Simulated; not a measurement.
**Cl₂OSW: a spread of methods and bases**

Aim: run Cl₂OSW under a spread of inputs, and see what each costs and gives.

Program: an electronic-structure code, Gaussian basis. Level of theory: the settings change from run to run. These are calculated values, not measurements.

**1. The relaxed structure**

The geometry comes from an earlier relaxation with PBE0-D4 in a triple-zeta def2 set; it is a stationary point. W takes a core potential in def2 sets; no spin-orbit term is included.

SMILES `[O]=[W](=[S])([Cl])[Cl]`, 5 atoms, charge 0, spin multiplicity 1.

Atoms are counted from 1 here; the program's logs count them from 0.

Bond lengths: O1–W2 1.687 Å, W2–S3 2.119 Å, W2–Cl4 2.247 Å, W2–Cl5 2.247 Å. Angles: O1–W2–S3 107.5°, O1–W2–Cl4 108.7°, O1–W2–Cl5 108.7°, S3–W2–Cl4 109.2°, S3–W2–Cl5 109.2°, Cl4–W2–Cl5 113.3°.

**2. B3LYP5/def2-SVPD**

Options: finite nuclei.

The input, in.yaml:

```yaml
crystal:
  periodic: [false, false, false]
  atoms:
    - {symbol: O, position_ang: [-0.469761, -0.421466, 1.641792]}
    - {symbol: W, position_ang: [-0.013796, -0.030891, 0.064945]}
    - {symbol: S, position_ang: [1.733502, -1.141200, -0.386199]}
    - {symbol: Cl, position_ang: [-1.660890, -0.643605, -1.335391]}
    - {symbol: Cl, position_ang: [0.460844, 2.163563, -0.026547]}
basis:
  gaussian: {orbitals: def2-SVPD, nuclear_model: gaussian}
hamiltonian: {xc: {name: B3LYP5}}
output: {forces: true}
```

Run with:

```sh
> dft run in.yaml --threads 4 --pin off --events-out ev --progress --plain --max-ram 10444MiB
```

Output:

```text
Functional definition: B3LYP5
  name "B3LYP5"
  cite "Stephens, Devlin, Chabalowski & Frisch, J. Phys. Chem. 98, 11623 (1994) doi:10.1021/j100096a001"
  cite "Becke, Phys. Rev. A 38, 3098 (1988) doi:10.1103/PhysRevA.38.3098"
  cite "Lee, Yang & Parr, Phys. Rev. B 37, 785 (1988) doi:10.1103/PhysRevB.37.785"
  cite "Vosko, Wilk & Nusair, Can. J. Phys. 58, 1200 (1980) doi:10.1139/p80-159"
  parameter a0 = 0.2
  parameter ax = 0.72
  parameter ac = 0.81
  exchange = (1 - a0 - ax)*slater_x + ax*b88_x + a0*exact_x
  correlation = (1 - ac)*vwn5_c + ac*lyp_c
1276 factors; integrals over basis functions are off by at most 6.5e-4 eV
mean field evaluation 1: about -39730.1385 eV, gradient 7.5e1 eV
mean field evaluation 2: about -39527.9403 eV, gradient 2.8e2 eV
mean field evaluation 4: about -39739.2075 eV, gradient 2.6e1 eV
mean field evaluation 8: about -39740.9744 eV, gradient 1.1e0 eV
mean field evaluation 16: about -39741.0602 eV, gradient 7.0e-4 eV
mean field -39741.06016667 eV, -1460.4570236670 hartree, gradient 2.0e-5 eV, S^2 0.000000; 0 other end points of the search recorded, 0 dependent functions left out
the calculation of the forces begins
reference -39741.06043114 eV, -1460.4570333860 hartree; 36, 36 occupied and 103, 103 virtual orbitals, 1276 factors
Total energy: -39741.06043114 eV, -1460.4570333860 hartree
Atom 0 at    -0.469761    -0.421466     1.641792 Å, force    -0.252376    -0.276650     1.002471 eV/Å
Atom 1 at    -0.013796    -0.030891     0.064945 Å, force    -0.018872     0.178953    -0.353219 eV/Å
Atom 2 at     1.733502    -1.141200    -0.386199 Å, force     0.672960    -0.443619    -0.139460 eV/Å
Atom 3 at    -1.660890    -0.643605    -1.335391 Å, force    -0.584667    -0.237144    -0.491659 eV/Å
Atom 4 at     0.460844     2.163563    -0.026547 Å, force     0.182954     0.778460    -0.018133 eV/Å
Dipole moment:    -0.050897     0.149268    -0.237638 e Å
```

Run time: 9.5 s. Hardware: 4 threads of Intel Xeon at 2.50GHz, shared host.

Largest force 1.070 eV/Å, dipole 1.37 D.

**3. rPW86-PBE/def2-TZVPP**

This run has atoms shaken by 0.03 Å, a grid of angular degree 11, D4 dispersion, the search for lower states set to light.

The input, in.yaml:

```yaml
crystal:
  periodic: [false, false, false]
  atoms:
    - {symbol: O, position_ang: [-0.478757, -0.419651, 1.585079]}
    - {symbol: W, position_ang: [-0.063668, -0.059892, 0.032611]}
    - {symbol: S, position_ang: [1.720967, -1.079588, -0.419233]}
    - {symbol: Cl, position_ang: [-1.648539, -0.614933, -1.320737]}
    - {symbol: Cl, position_ang: [0.429582, 2.171989, -0.058879]}
basis:
  gaussian: {orbitals: def2-TZVPP, final_grid: {core_spheres: 5, valence_spheres: 4, degree: 11}}
hamiltonian: {xc: {name: rPW86-PBE}, dispersion: d4}
scf: {lower_state_search: light}
```

Same command.

Output:

```text
Functional definition: rPW86-PBE
  name "rPW86-PBE"
  cite "Murray, Lee & Langreth, J. Chem. Theory Comput. 5, 2754 (2009) doi:10.1021/ct900365q"
  cite "Perdew, Burke & Ernzerhof, Phys. Rev. Lett. 77, 3865 (1996) doi:10.1103/PhysRevLett.77.3865"
  parent pbe
  exchange = rpw86_x
  correlation = pbe_c
1358 factors; their error is unknown
mean field evaluation 1: about -39788.8350 eV, gradient 8.0e1 eV
mean field evaluation 2: about -39583.7350 eV, gradient 2.7e2 eV
mean field evaluation 4: about -39782.8041 eV, gradient 8.5e1 eV
mean field evaluation 8: about -39799.6526 eV, gradient 1.7e0 eV
mean field evaluation 16: about -39799.5953 eV, gradient 2.1e-2 eV
mean field -39799.59534863 eV, -1462.6081519276 hartree, gradient 8.1e-5 eV, S^2 0.000000; 0 other end points of the search recorded, 0 dependent functions left out
reference -39799.59546002 eV, -1462.6081560209 hartree; 36, 36 occupied and 177, 177 virtual orbitals, 1358 factors
Total energy: -39799.86999307 eV, -1462.6182449244 hartree
```

Run time: 6.5 s. Hardware: 4 threads of Intel Xeon at 2.50GHz, shared host.

**4. LC-wPBE/def2-mTZVPP**

Options: high accuracy.

The input, in.yaml:

```yaml
crystal:
  periodic: [false, false, false]
  atoms:
    - {symbol: O, position_ang: [-0.469761, -0.421466, 1.641792]}
    - {symbol: W, position_ang: [-0.013796, -0.030891, 0.064945]}
    - {symbol: S, position_ang: [1.733502, -1.141200, -0.386199]}
    - {symbol: Cl, position_ang: [-1.660890, -0.643605, -1.335391]}
    - {symbol: Cl, position_ang: [0.460844, 2.163563, -0.026547]}
basis:
  gaussian: {orbitals: def2-mTZVPP}
hamiltonian: {xc: {name: LC-wPBE}}
accuracy: high
output: {forces: true}
```

Same command.

Output, cut to the lines that bear on the results:

```text
Functional definition: LC-wPBE
  name "LC-wPBE"
  cite "Vydrov & Scuseria, J. Chem. Phys. 125, 234109 (2006) doi:10.1063/1.2409292"
  cite "Heyd & Scuseria, J. Chem. Phys. 120, 7274 (2004) doi:10.1063/1.1668634"
  cite "Ernzerhof & Perdew, J. Chem. Phys. 109, 3313 (1998) doi:10.1063/1.476928"
  cite "Perdew, Burke & Ernzerhof, Phys. Rev. Lett. 77, 3865 (1996) doi:10.1103/PhysRevLett.77.3865"
  parent pbe
[...]
2608 factors; integrals over basis functions are off by at most 4.0e-9 eV
706 factors; integrals over basis functions are off by at most 2.1e-9 eV
[...]
mean field -39748.59385966 eV, -1460.7338817777 hartree, gradient 8.2e-8 eV, S^2 0.000000; 0 other end points of the search recorded, 0 dependent functions left out
[...]
reference -39748.59385966 eV, -1460.7338817777 hartree; 36, 36 occupied and 105, 105 virtual orbitals, 2608 factors
Total energy: -39748.59385966 eV, -1460.7338817777 hartree
Atom 0 at    -0.469761    -0.421466     1.641792 Å, force     0.111688     0.117755    -0.433613 eV/Å
Atom 1 at    -0.013796    -0.030891     0.064945 Å, force     0.330359    -0.443700     0.416097 eV/Å
Atom 2 at     1.733502    -1.141200    -0.386199 Å, force    -0.321719     0.198494     0.095807 eV/Å
Atom 3 at    -1.660890    -0.643605    -1.335391 Å, force    -0.131140    -0.030179    -0.082929 eV/Å
Atom 4 at     0.460844     2.163563    -0.026547 Å, force     0.010812     0.157630     0.004638 eV/Å
Dipole moment:    -0.062690     0.143932    -0.207075 e Å
```

Run time: 22 s. Hardware: 4 threads of Intel Xeon at 2.50GHz, shared host; peak memory 0.63 GiB.

Largest force 0.692 eV/Å, dipole 1.25 D.

**5. RPBE/def2-SVPD**

This run has density fitting with def2-universal-jkfit, D4 dispersion, the search for lower states set to full.

in.yaml: that of step 4 with these lines changed.

```diff
@@ -9,5 +9,5 @@
 basis:
-  gaussian: {orbitals: def2-mTZVPP}
-hamiltonian: {xc: {name: LC-wPBE}}
-accuracy: high
+  gaussian: {orbitals: def2-SVPD, fitting: {mean_field: def2-universal-jkfit}}
+hamiltonian: {xc: {name: RPBE}, dispersion: d4}
+scf: {lower_state_search: full}
 output: {forces: true}
```

The command is unchanged.

Output, cut to the lines that bear on the results:

```text
Functional definition: RPBE
  name "RPBE"
  cite "Hammer, Hansen & Nørskov, Phys. Rev. B 59, 7413 (1999) doi:10.1103/PhysRevB.59.7413"
  cite "Perdew, Burke & Ernzerhof, Phys. Rev. Lett. 77, 3865 (1996) doi:10.1103/PhysRevLett.77.3865"
[...]
688 factors; integrals over basis functions are off by at most 1.3e-1 eV
[...]
mean field -39745.72717867 eV, -1460.6285331946 hartree, gradient 1.8e-5 eV, S^2 0.000000; 5 other end points of the search recorded, 0 dependent functions left out
[...]
reference -39745.72723175 eV, -1460.6285351452 hartree; 36, 36 occupied and 103, 103 virtual orbitals, 688 factors
Total energy: -39746.34375845 eV, -1460.6511920835 hartree
Atom 0 at    -0.469761    -0.421466     1.641792 Å, force    -0.402581    -0.451874     1.621779 eV/Å
Atom 1 at    -0.013796    -0.030891     0.064945 Å, force    -0.116952     0.550036    -0.990113 eV/Å
Atom 2 at     1.733502    -1.141200    -0.386199 Å, force     0.860920    -0.570907    -0.171152 eV/Å
Atom 3 at    -1.660890    -0.643605    -1.335391 Å, force    -0.541942    -0.254809    -0.459271 eV/Å
Atom 4 at     0.460844     2.163563    -0.026547 Å, force     0.200555     0.727555    -0.001243 eV/Å
Dipole moment:    -0.074807     0.152305    -0.205391 e Å
```

Run time: 13 s. Hardware: 4 threads of Intel Xeon at 2.50GHz, shared host.

Largest force 1.731 eV/Å, dipole 1.28 D.

**6. BHLYP/def2-SVPD**

This run has charge -1, multiplicity 2, atoms shaken by 0.08 Å, density fitting with def2-universal-jkfit.

The input, in.yaml:

```yaml
crystal:
  periodic: [false, false, false]
  atoms:
    - {symbol: O, position_ang: [-0.499867, -0.280975, 1.740033]}
    - {symbol: W, position_ang: [0.111950, 0.092456, -0.075604]}
    - {symbol: S, position_ang: [1.826301, -0.993883, -0.448348]}
    - {symbol: Cl, position_ang: [-1.671938, -0.460297, -1.431343]}
    - {symbol: Cl, position_ang: [0.624455, 2.017084, -0.147477]}
basis:
  gaussian: {orbitals: def2-SVPD, fitting: {mean_field: def2-universal-jkfit}}
total_charge: -1
magnetization: {spin_polarized: true, initial_magnetization: 1}
hamiltonian: {xc: {name: BHLYP}}
```

Same command.

Output:

```text
Functional definition: BHLYP
  name "BHLYP"
  cite "Becke, J. Chem. Phys. 98, 1372 (1993) doi:10.1063/1.464304"
  cite "Becke, Phys. Rev. A 38, 3098 (1988) doi:10.1103/PhysRevA.38.3098"
  cite "Lee, Yang & Parr, Phys. Rev. B 37, 785 (1988) doi:10.1103/PhysRevB.37.785"
  parameter a = 0.5
  exchange = (1 - a)*b88_x + a*exact_x
  correlation = lyp_c
688 factors; integrals over basis functions are off by at most 1.6e-1 eV
mean field evaluation 1: about -39731.4648 eV, gradient 4.4e1 eV
mean field evaluation 2: about -39575.8600 eV, gradient 1.8e2 eV
mean field evaluation 4: about -39739.3294 eV, gradient 1.8e1 eV
mean field evaluation 8: about -39740.8690 eV, gradient 4.2e-1 eV
mean field evaluation 16: about -39741.0276 eV, gradient 9.8e-3 eV
mean field evaluation 32: about -39740.1148 eV, gradient 5.5e0 eV
mean field -39741.02759980 eV, -1460.4558268567 hartree, gradient 1.7e-5 eV, S^2 0.761593; 6 other end points of the search recorded, 0 dependent functions left out
reference -39741.02776464 eV, -1460.4558329146 hartree; 37, 36 occupied and 102, 103 virtual orbitals, 688 factors
Total energy: -39741.02776464 eV, -1460.4558329146 hartree
```

Run time: 40 s. Hardware: 4 threads of Intel Xeon at 2.50GHz, shared host.

⟨S²⟩ 0.762.

**7. wB97M-V/ANO-RCC-VTZP**

Set apart from the defaults: charge -1, multiplicity 2.

The input, in.yaml:

```yaml
crystal:
  periodic: [false, false, false]
  atoms:
    - {symbol: O, position_ang: [-0.469761, -0.421466, 1.641792]}
    - {symbol: W, position_ang: [-0.013796, -0.030891, 0.064945]}
    - {symbol: S, position_ang: [1.733502, -1.141200, -0.386199]}
    - {symbol: Cl, position_ang: [-1.660890, -0.643605, -1.335391]}
    - {symbol: Cl, position_ang: [0.460844, 2.163563, -0.026547]}
basis:
  gaussian: {orbitals: ANO-RCC-VTZP}
total_charge: -1
magnetization: {spin_polarized: true, initial_magnetization: 1}
hamiltonian: {xc: {name: wB97M-V}}
```

Launched as before.

Output, cut to the lines that bear on the results:

```text
Functional definition: wB97M-V
  name "wB97M-V"
  cite "Mardirossian & Head-Gordon, J. Chem. Phys. 144, 214110 (2016) doi:10.1063/1.4952647"
  cite "Becke, J. Chem. Phys. 107, 8554 (1997) doi:10.1063/1.475007"
  cite "Vydrov & Van Voorhis, J. Chem. Phys. 133, 244103 (2010) doi:10.1063/1.3521275"
  # Of w^i u^j: cxij and so on, Table III.
[...]
  gx(w, u) = 1 - cx + cx01*u + cx10*w
  gss(w, u) = css00 + css04*u^4 + css10*w + css20*w^2 + css43*w^4*u^3
  gos(w, u) = cos00 + cos10*w + (cos20 + cos21*u)*w^2 + (cos60 + cos61*u)*w^6
[...]
      + integral(e_c_pw_mod_opposite_spin*gos(b97_w_opposite, b97_u_opposite)) + vv10(b, c)
1794 factors; integrals over basis functions are off by at most 9.0e-4 eV
306 factors; integrals over basis functions are off by at most 1.8e-5 eV
[...]
mean field -477357.40722029 eV, -17542.5611508738 hartree, gradient 2.4e-5 eV, S^2 0.755246; 1 other end points of the search recorded, 0 dependent functions left out
reference -477357.40728871 eV, -17542.5611533882 hartree; 67, 66 occupied and 169, 170 virtual orbitals, 1794 factors
Total energy: -477357.40728871 eV, -17542.5611533882 hartree
Relativity: scalar
```

It took 3.3 min on 4 threads of Intel Xeon at 2.50GHz, shared host; peak memory 2.1 GiB.

⟨S²⟩ 0.755.

**8. PBE/def2-SVPD**

Set apart from the defaults: atoms shaken by 0.08 Å, D3(BJ) with three-body dispersion, high accuracy, the search for lower states set to full.

The input, in.yaml:

```yaml
crystal:
  periodic: [false, false, false]
  atoms:
    - {symbol: O, position_ang: [-0.502557, -0.328590, 1.660580]}
    - {symbol: W, position_ang: [-0.227945, -0.022220, 0.148894]}
    - {symbol: S, position_ang: [1.793065, -1.114433, -0.479729]}
    - {symbol: Cl, position_ang: [-1.516747, -0.718968, -1.312786]}
    - {symbol: Cl, position_ang: [0.321404, 2.302432, -0.028635]}
basis:
  gaussian: {orbitals: def2-SVPD}
hamiltonian: {xc: {name: PBE}, dispersion: d3bjatm}
accuracy: high
scf: {lower_state_search: full}
output: {forces: true}
```

Launched as before.

Output, cut to the lines that bear on the results:

```text
Functional definition: PBE
  name "PBE"
  cite "Perdew, Burke & Ernzerhof, Phys. Rev. Lett. 77, 3865 (1996) doi:10.1103/PhysRevLett.77.3865"
  parent pbe
[...]
2654 factors; integrals over basis functions are off by at most 3.2e-9 eV
[...]
mean field -39729.68991329 eV, -1460.0391745623 hartree, gradient 1.3e-8 eV, S^2 0.000000; 3 other end points of the search recorded, 0 dependent functions left out
[...]
reference -39729.68991724 eV, -1460.0391747076 hartree; 36, 36 occupied and 103, 103 virtual orbitals, 2654 factors
Total energy: -39729.89652413 eV, -1460.0467673707 hartree
Atom 0 at    -0.502557    -0.328590     1.660580 Å, force    -2.594370    -2.688145    10.699379 eV/Å
Atom 1 at    -0.227945    -0.022220     0.148894 Å, force    10.312755     4.451319    -8.442000 eV/Å
Atom 2 at     1.793065    -1.114433    -0.479729 Å, force    -2.955728     1.539131     1.221783 eV/Å
Atom 3 at    -1.516747    -0.718968    -1.312786 Å, force    -4.251910    -2.047518    -3.602526 eV/Å
Atom 4 at     0.321404     2.302432    -0.028635 Å, force    -0.510746    -1.254787     0.123363 eV/Å
Dipole moment:    -0.517004    -0.007229    -0.122613 e Å
```

Wall time 31 s (4 threads of Intel Xeon at 2.50GHz, shared host).

Largest force 14.051 eV/Å, dipole 2.55 D.

**9. B3LYP5/def2-mTZVPP**

This run has atoms shaken by 0.15 Å.

The input, in.yaml:

```yaml
crystal:
  periodic: [false, false, false]
  atoms:
    - {symbol: O, position_ang: [-0.452340, -0.627770, 1.451729]}
    - {symbol: W, position_ang: [0.106940, 0.101649, 0.301155]}
    - {symbol: S, position_ang: [1.444218, -1.197201, -0.289155]}
    - {symbol: Cl, position_ang: [-1.727940, -0.533816, -1.211332]}
    - {symbol: Cl, position_ang: [0.393064, 2.018999, -0.139793]}
basis:
  gaussian: {orbitals: def2-mTZVPP}
hamiltonian: {xc: {name: B3LYP5}}
output: {forces: true}
```

Launched as before.

Output, cut to the lines that bear on the results:

```text
Functional definition: B3LYP5
  name "B3LYP5"
  cite "Stephens, Devlin, Chabalowski & Frisch, J. Phys. Chem. 98, 11623 (1994) doi:10.1021/j100096a001"
  cite "Becke, Phys. Rev. A 38, 3098 (1988) doi:10.1103/PhysRevA.38.3098"
  cite "Lee, Yang & Parr, Phys. Rev. B 37, 785 (1988) doi:10.1103/PhysRevB.37.785"
  cite "Vosko, Wilk & Nusair, Can. J. Phys. 58, 1200 (1980) doi:10.1139/p80-159"
[...]
1348 factors; integrals over basis functions are off by at most 3.9e-4 eV
[...]
mean field -39748.95719502 eV, -1460.7472341062 hartree, gradient 1.7e-5 eV, S^2 0.000000; 0 other end points of the search recorded, 0 dependent functions left out
[...]
reference -39748.95744915 eV, -1460.7472434452 hartree; 36, 36 occupied and 105, 105 virtual orbitals, 1348 factors
Total energy: -39748.95744915 eV, -1460.7472434452 hartree
Atom 0 at    -0.452340    -0.627770     1.451729 Å, force    -9.848151   -10.447216    21.576644 eV/Å
Atom 1 at     0.106940     0.101649     0.301155 Å, force    -0.388033     3.513833   -17.516637 eV/Å
Atom 2 at     1.444218    -1.197201    -0.289155 Å, force     7.381670    -5.588326    -3.195254 eV/Å
Atom 3 at    -1.727940    -0.533816    -1.211332 Å, force     0.896573     0.552792     0.622418 eV/Å
Atom 4 at     0.393064     2.018999    -0.139793 Å, force     1.957941    11.968917    -1.487171 eV/Å
Dipole moment:     0.283515     0.413216     0.292525 e Å
```

It took 9.5 s on 4 threads of Intel Xeon at 2.50GHz, shared host.

Largest force 25.917 eV/Å, dipole 2.79 D.

**10. PBEsol/def2-mTZVP**

Set apart from the defaults: unrestricted orbitals, D3(BJ) dispersion.

The input, in.yaml:

```yaml
crystal:
  periodic: [false, false, false]
  atoms:
    - {symbol: O, position_ang: [-0.469761, -0.421466, 1.641792]}
    - {symbol: W, position_ang: [-0.013796, -0.030891, 0.064945]}
    - {symbol: S, position_ang: [1.733502, -1.141200, -0.386199]}
    - {symbol: Cl, position_ang: [-1.660890, -0.643605, -1.335391]}
    - {symbol: Cl, position_ang: [0.460844, 2.163563, -0.026547]}
basis:
  gaussian: {orbitals: def2-mTZVP}
magnetization: {spin_polarized: true, initial_magnetization: 0}
hamiltonian: {xc: {name: PBEsol}, dispersion: d3bj}
```

Same command.

Output:

```text
Functional definition: PBEsol
  name "PBEsol"
  cite "Perdew et al., Phys. Rev. Lett. 100, 136406 (2008) doi:10.1103/PhysRevLett.100.136406"
  cite "Perdew, Burke & Ernzerhof, Phys. Rev. Lett. 77, 3865 (1996) doi:10.1103/PhysRevLett.77.3865"
  parent pbesol
  exchange = pbesol_x
  correlation = pbesol_c
1178 factors; their error is unknown
mean field evaluation 1: about -39672.0649 eV, gradient 5.2e1 eV
mean field evaluation 2: about -39460.7125 eV, gradient 1.9e2 eV
mean field evaluation 4: about -39661.1902 eV, gradient 6.5e1 eV
mean field evaluation 8: about -39681.5795 eV, gradient 9.2e-1 eV
mean field evaluation 16: about -39681.5555 eV, gradient 8.3e-4 eV
mean field -39681.55545826 eV, -1458.2702659667 hartree, gradient 1.9e-5 eV, S^2 0.000000; 0 other end points of the search recorded, 0 dependent functions left out
reference -39681.55549729 eV, -1458.2702674010 hartree; 36, 36 occupied and 90, 90 virtual orbitals, 1178 factors
Total energy: -39681.66330380 eV, -1458.2742292171 hartree
```

Wall time 6 s (4 threads of Intel Xeon at 2.50GHz, shared host).

⟨S²⟩ 0.000.

**11. All runs side by side**

```csv
level,charge,multiplicity,geometry,functions,energy (eV),time
B3LYP5/def2-SVPD,0,1,relaxed,139,-39741.060,9.5 s
rPW86-PBE/def2-TZVPP,0,1,shaken,213,-39799.870,6.5 s
LC-wPBE/def2-mTZVPP,0,1,relaxed,141,-39748.594,22 s
RPBE/def2-SVPD,0,1,relaxed,139,-39746.344,13 s
BHLYP/def2-SVPD,-1,2,shaken,139,-39741.028,40 s
wB97M-V/ANO-RCC-VTZP,-1,2,relaxed,236,-477357.407,3.3 min
PBE/def2-SVPD,0,1,shaken,139,-39729.897,31 s
B3LYP5/def2-mTZVPP,0,1,shaken,141,-39748.957,9.5 s
PBEsol/def2-mTZVP,0,1,relaxed,126,-39681.663,6 s
```

**12. Summary of results**

| quantity | value |
| --- | --- |
| runs | 9 |
| quickest | PBEsol/def2-mTZVP, 6 s |
| slowest | wB97M-V/ANO-RCC-VTZP, 3.3 min |
| spread of total energies, same state and geometry | 66.9 eV |
| dipole, same state and geometry | 1.25 to 1.37 D |

What this shows: Run time spans a factor of 33, from PBEsol/def2-mTZVP to wB97M-V/ANO-RCC-VTZP. The jobs differ in tasks and options as well as level. The totals spread over 67 eV; they can't be compared across methods or bases. At the PBE0-D4/def2-TZVP geometry and in the same state, runs without warnings or point charges leave forces up to 1.73 eV/Å (RPBE/def2-SVPD), against 25.9 eV/Å where the atoms were moved. At that geometry and state the dipole changes by 10 % between the lowest and highest value.
